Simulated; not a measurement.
# GaTc (P-6m2): convergence with scf convergence dr2 threshold

Aim: find how far scf convergence dr2 threshold must go before the results for GaTc settle, at r2SCAN. This setting moves, with any that are tied to it; all else stays.

Everything below comes from runs of the program. Logs are shortened: lines on timing, memory, paths and dates and some standing lists are left out, and cuts for length are marked.

**1. The structure**

The structure is hexagonal, space group P-6m2 (No. 187). The conventional cell has a = 2.859 Å, b = 2.859 Å, c = 4.076 Å, α = 90.00°, β = 90.00°, γ = 120.00°. Around Tc (site symmetry -6m2) lie 6 Ga at 2.62 Å and 6 Tc at 2.86 Å. Ga (site symmetry -6m2) is surrounded by 6 Tc at 2.62 Å and 6 Ga at 2.86 Å.

The cell comes from a database or a generator and needn't be the stable form of this composition.

**2. With scf convergence dr2 threshold 0.01**

input.yaml reads:

```yaml
crystal:
  lattice:
    - [2.8588704425, 0.0, 0.0]
    - [-1.4294352213, 2.4758544294, 0.0]
    - [0.0, 0.0, 4.07629366]
  atoms:
    - { symbol: Tc, position: [0.3333333333, 0.6666666667, 0.0] }
    - { symbol: Ga, position: [0.6666666667, 0.3333333333, 0.5] }
hamiltonian:
  xc: r2scan
  pseudopotentials: { kind: paw }
kpoints:
  mp_grid: { grid: [9, 9, 6] }
scf:
  occupations: { method: gaussian, width: 0.05 }
  convergence: { dr2_threshold: 0.01 }
output:
  forces: true
  stress: true
  eigenvalues: true
```

Potentials or basis: built-in PAW earlier set.

Command:

```sh
dft run input.yaml --threads 2 --pin off --max-ram 5632MiB --backend cpu --events-out ev --progress --plain --runs-dir out
```

The log of the run:

```text
Warning: scf.convergence.dr2_threshold = 1e-2 eV is looser than this run's default, which is 1e-7 eV or tighter. The error in the forces grows as the threshold's square root, so leave the key out unless less accurate forces are enough
Warning: output.stress: scf.convergence.dr2_threshold = 1e-2 eV is looser than the 2e-10 eV advised for a printed stress (1e-10 eV for each atom of the cell: 2). What an SCF threshold leaves in a stress goes as its square root, and in the free energy as the threshold itself, and one threshold admits the most on a small cell: of the crystals measured, under no hybrid functional and no lock of the moments, on runs that ended without the residual-converged pass, on stresses that held no estimate of that error, the worst erred by over 100 MPa in a component at 1e-7 eV an atom and by under 5 at 1e-10. Set scf.convergence.dr2_threshold to 2e-10 eV or tighter. The threshold is an SCF's pass mark: one that does not reach it within its budget of iterations ends unconverged, or closes short of it on a stop that the run arms, and scf.convergence.dr2_threshold's page says what that costs each kind of run
Warning: RAYON_NUM_THREADS=2 ignored (pool sized by the plan → 2); use --threads N
Engine: dft, aarch64-unknown-linux-gnu
Pseudopotentials: kind: paw
Pseudopotential: Tc, paw, valence charge 15, recommended cutoff 500 eV (normal), Tc.paw
Pseudopotential: Ga, paw, valence charge 13, recommended cutoff 500 eV (meta_gga), Ga.paw
Functional definition: r2SCAN
  parameter k0 = 0.174
  parameter k1 = 0.065
  parameter a1 = 4.9479
  exchange = r2scan_x(k0 = k0, k1 = k1, a1 = a1)
  correlation = r2scan_c
Crystal: 2 atoms, lattice volume = 28.853 Å³
Basis set: ecut = 500 eV, 723 PW (Γ), exchange–correlation on 96×96×120 points (64 copies of the dense FFT grid, shifted against one another)
Bands: 18, of which v1, the nominal top of the filled ones, is band 14 counted from 1 (13 counted from 0)
Symmetry: 12 space group operations
Space group: P-6m2 (ITA 187), of the structure as read, at distance tolerance 3.1e-5 Å
k-points: 48 of 486 (time reversal used)
Non-local potential: Tc, projectors of the file, l = 0: 3, l = 1: 3, l = 2: 2, l = 3: 2
Non-local potential: Ga, projectors of the file, l = 0: 2, l = 1: 2, l = 2: 3, l = 3: 1
PAW form: soft (Blöchl's): semilocal exchange-correlation on the pseudo side does not see the compensation charge
PAW frozen core: Tc, regenerated for the run's functional (the file was generated under x = pbe(κ = 0.804, μ = 0.2195149727645171), c = pbe(β = 0.06672455060314922))
PAW frozen core: Ga, regenerated for the run's functional (the file was generated under x = pbe(κ = 0.804, μ = 0.2195149727645171), c = pbe(β = 0.06672455060314922))
PAW one-centre angular grid: Tc, 590 points (default); XC on 160 Gauss nodes
PAW one-centre angular grid: Ga, 590 points (default); XC on 160 Gauss nodes
[... 13 lines left out ...]
Free energy (F): -9200.064163 eV
Harris-Foulkes:  -9200.064165 eV  (|F-HF|=1.69e-6)
Internal energy: -9200.062189 eV  (E = F + TS)
E sigma→0 (E₀):  -9200.063176 eV
Entropy (-TS):   -0.001974 eV (-0.987 meV/atom)
Fermi energy:    17.545532 eV
--- Per-component energies (eV) ---
  E_band       = -69.793756
  E_kinetic    = 740.376830
  E_local      = -2799.245594  (includes V_loc(G=0)·N_el)
  E_nonlocal   = 709.961066
  E_hartree    = 1092.999237
  E_xc         = -297.776096
  E_vxc        = -393.233987  (∫ρ·V_xc dr)
  E_paw        = -5296.497577  (= ΣΔE_a)
  E_vpaw       = -539.856439  (= ΣTr[D̂ρ^β])
  E_aug_tail   = -0.000066  (compensation charges beyond the density's cutoff)
  E_vtau       = 25.858672  (kinetic-family band-sum trace: ∫τ·v_τ [+ j·A + Jᵃ·Aᵃ] dr)
  E_ewald      = -3348.983378
  E_core_change = -0.896612  (= ΣΔE_core)
  E_smearing   = -0.001974  (= −TS)
  E_closure    = 0.000000  (closes the sum)
  Σ components = -9200.064163   (vs F -9200.064163, Δ=0.00e0)
--- Forces (eV/Å), atoms counted from 1 ---
  atom   1  Tc    -0.00000000    -0.00000000     0.00000000
  atom   2  Ga     0.00000000     0.00000000     0.00000000
  max |Σ_I F_I| component: 5.55e-17 eV/Å
--- Stress (GPa, compression-positive) ---
       -1.063684      -0.000000       0.000000
       -0.000000      -1.063684       0.000000
        0.000000       0.000000       1.096075
  P = ⅓ Tr σ = -0.3438 GPa (-3.438 kbar)
--- Band table (eV; the first three rows and the last of 48) ---
  k-point 0: bands = ["-51.1036", "-22.4538", "-22.0475", "-22.0475", "2.4101", "2.4562", "2.4562", "2.6637", "2.6637", "6.1366", "13.3695", "16.2628", "16.2628", "16.4775", "18.4087", "18.4087", "24.3731", "31.0058"]
  k-point 1: bands = ["-51.1035", "-22.4588", "-22.0474", "-22.0474", "2.4183", "2.4535", "2.4535", "2.6644", "2.6644", "6.4400", "12.9418", "15.9648", "16.2968", "16.2968", "18.3536", "18.3536", "25.5888", "30.9661"]
  k-point 2: bands = ["-51.1032", "-22.4686", "-22.0473", "-22.0473", "2.4347", "2.4484", "2.4484", "2.6654", "2.6654", "7.2360", "11.7184", "15.4373", "16.3683", "16.3683", "18.2426", "18.2426", "27.9146", "30.6983"]
  k-point 47: bands = ["-50.9985", "-22.5270", "-22.5186", "-22.3440", "2.4940", "2.5289", "2.5408", "2.5542", "2.6546", "12.3210", "13.2854", "14.7146", "15.8387", "16.8384", "17.4851", "21.9168", "22.0959", "23.5697"]
```

It took 3 s on 2 threads of Arm Neoverse V2, shared host; peak memory 0.38 GiB.

What came out:

| Item | Value |
| --- | --- |
| Free energy | -9200.0642 eV |
| Pressure | -0.3 GPa |
| Band gap on the k mesh | none (metal or under the smearing width) |

**3. With scf convergence dr2 threshold 0.001**

input.yaml, as its differences from that of step 2:

```diff
@@ -15,3 +15,3 @@
   occupations: { method: gaussian, width: 0.05 }
-  convergence: { dr2_threshold: 0.01 }
+  convergence: { dr2_threshold: 0.001 }
 output:
```

Potentials or basis: built-in PAW earlier set.

Command:

```sh
dft run input.yaml --threads 2 --pin off --max-ram 5632MiB --backend cpu --events-out ev --progress --plain --runs-dir out
```

Run time: 3.1 s. Hardware: 2 threads of Arm Neoverse V2, shared host; peak memory 0.38 GiB.

Results:

```yaml
Free_energy: -9200.0643 eV
Pressure: -0.3 GPa
Band_gap_on_the_k_mesh: none (metal or under the smearing width)
```

**4. With scf convergence dr2 threshold 0.0001**

input.yaml, as its differences from that of step 3:

```diff
@@ -15,3 +15,3 @@
   occupations: { method: gaussian, width: 0.05 }
-  convergence: { dr2_threshold: 0.001 }
+  convergence: { dr2_threshold: 0.0001 }
 output:
```

Command:

```sh
dft run input.yaml --threads 2 --pin off --max-ram 5632MiB --backend cpu --events-out ev --progress --plain --runs-dir out
```

Wall time 3.2 s (2 threads of Arm Neoverse V2, shared host); peak memory 0.38 GiB.

What came out:

```
Free energy            : -9200.0644 eV
Pressure               : -0.3 GPa
Band gap on the k mesh : none (metal or under the smearing width)
```

**5. With scf convergence dr2 threshold 1e-05**

input.yaml, as its differences from that of step 4:

```diff
@@ -15,3 +15,3 @@
   occupations: { method: gaussian, width: 0.05 }
-  convergence: { dr2_threshold: 0.0001 }
+  convergence: { dr2_threshold: 1.0e-05 }
 output:
```

Command:

```sh
dft run input.yaml --threads 2 --pin off --max-ram 5632MiB --backend cpu --events-out ev --progress --plain --runs-dir out
```

Wall time 3.2 s (2 threads of Arm Neoverse V2, shared host); peak memory 0.38 GiB.

Results:

* Free energy: -9200.0644 eV
* Pressure: -0.3 GPa
* Band gap on the k mesh: none (metal or under the smearing width)

**6. With scf convergence dr2 threshold 1e-06**

input.yaml, as its differences from that of step 5:

```diff
@@ -15,3 +15,3 @@
   occupations: { method: gaussian, width: 0.05 }
-  convergence: { dr2_threshold: 1.0e-05 }
+  convergence: { dr2_threshold: 1.0e-06 }
 output:
```

Potentials or basis: built-in PAW earlier set.

Command:

```sh
dft run input.yaml --threads 2 --pin off --max-ram 5632MiB --backend cpu --events-out ev --progress --plain --runs-dir out
```

Wall time 3.7 s (2 threads of Arm Neoverse V2, shared host); peak memory 0.39 GiB.

It converged, with:

```yaml
Free_energy: -9200.0644 eV
Pressure: -0.3 GPa
Band_gap_on_the_k_mesh: none (metal or under the smearing width)
```

**7. With scf convergence dr2 threshold 1e-07**

input.yaml, as its differences from that of step 6:

```diff
@@ -15,3 +15,3 @@
   occupations: { method: gaussian, width: 0.05 }
-  convergence: { dr2_threshold: 1.0e-06 }
+  convergence: { dr2_threshold: 1.0e-07 }
 output:
```

Command:

```sh
dft run input.yaml --threads 2 --pin off --max-ram 5632MiB --backend cpu --events-out ev --progress --plain --runs-dir out
```

Run time: 3.2 s. Hardware: 2 threads of Arm Neoverse V2, shared host; peak memory 0.39 GiB.

It converged, with:

```
Free energy            : -9200.0644 eV
Pressure               : -0.3 GPa
Band gap on the k mesh : none (metal or under the smearing width)
```

**8. With scf convergence dr2 threshold 1e-09**

input.yaml, as its differences from that of step 7:

```diff
@@ -15,3 +15,3 @@
   occupations: { method: gaussian, width: 0.05 }
-  convergence: { dr2_threshold: 1.0e-07 }
+  convergence: { dr2_threshold: 1.0e-09 }
 output:
```

Command:

```sh
dft run input.yaml --threads 2 --pin off --max-ram 5632MiB --backend cpu --events-out ev --progress --plain --runs-dir out
```

It took 4 s on 2 threads of Arm Neoverse V2, shared host; peak memory 0.39 GiB.

Results (log left out):

```
Free energy            : -9200.0644 eV
Pressure               : -0.3 GPa
Band gap on the k mesh : none (metal or under the smearing width)
```

**9. With scf convergence dr2 threshold 1e-11**

input.yaml, as its differences from that of step 8:

```diff
@@ -15,3 +15,3 @@
   occupations: { method: gaussian, width: 0.05 }
-  convergence: { dr2_threshold: 1.0e-09 }
+  convergence: { dr2_threshold: 1.0e-11 }
 output:
```

Potentials or basis: built-in PAW earlier set.

Command:

```sh
dft run input.yaml --threads 2 --pin off --max-ram 5632MiB --backend cpu --events-out ev --progress --plain --runs-dir out
```

It took 4.2 s on 2 threads of Arm Neoverse V2, shared host; peak memory 0.39 GiB.

Results (log left out):

| Property | Result |
| --- | --- |
| Free energy | -9200.0644 eV |
| Pressure | -0.3 GPa |
| Band gap on the k mesh | none (metal or under the smearing width) |

**10. Summary**

```tsv
scf convergence dr2 threshold	energy less the tightest run, at zero smearing (meV/atom)	pressure (GPa)	SCF cycles	CPU time (s)	peak memory (GiB)
0.01	0.12	-0.34	5	5.8	0.38
0.001	0.03	-0.26	6	6	0.38
0.0001	0.00	-0.27	7	6.2	0.38
1e-05	0.00	-0.28	8	6.2	0.38
1e-06	0.00	-0.28	8	7.2	0.39
1e-07	0.00	-0.28	9	6.2	0.39
1e-09	0.00	-0.28	10	7.8	0.39
1e-11	0.00	-0.28	11	8.2	0.39
```

Against the tightest run, the energy stays within 1 meV/atom from 0.01 on; the pressure stays within 0.1 GPa from 0.01 on. The tightest run that finished is the yardstick and may itself not be fully converged.

Caveats: the PAW data sets come from PBE, with cores solved anew for the run's functional, which leaves a small shift of forces and pressure.
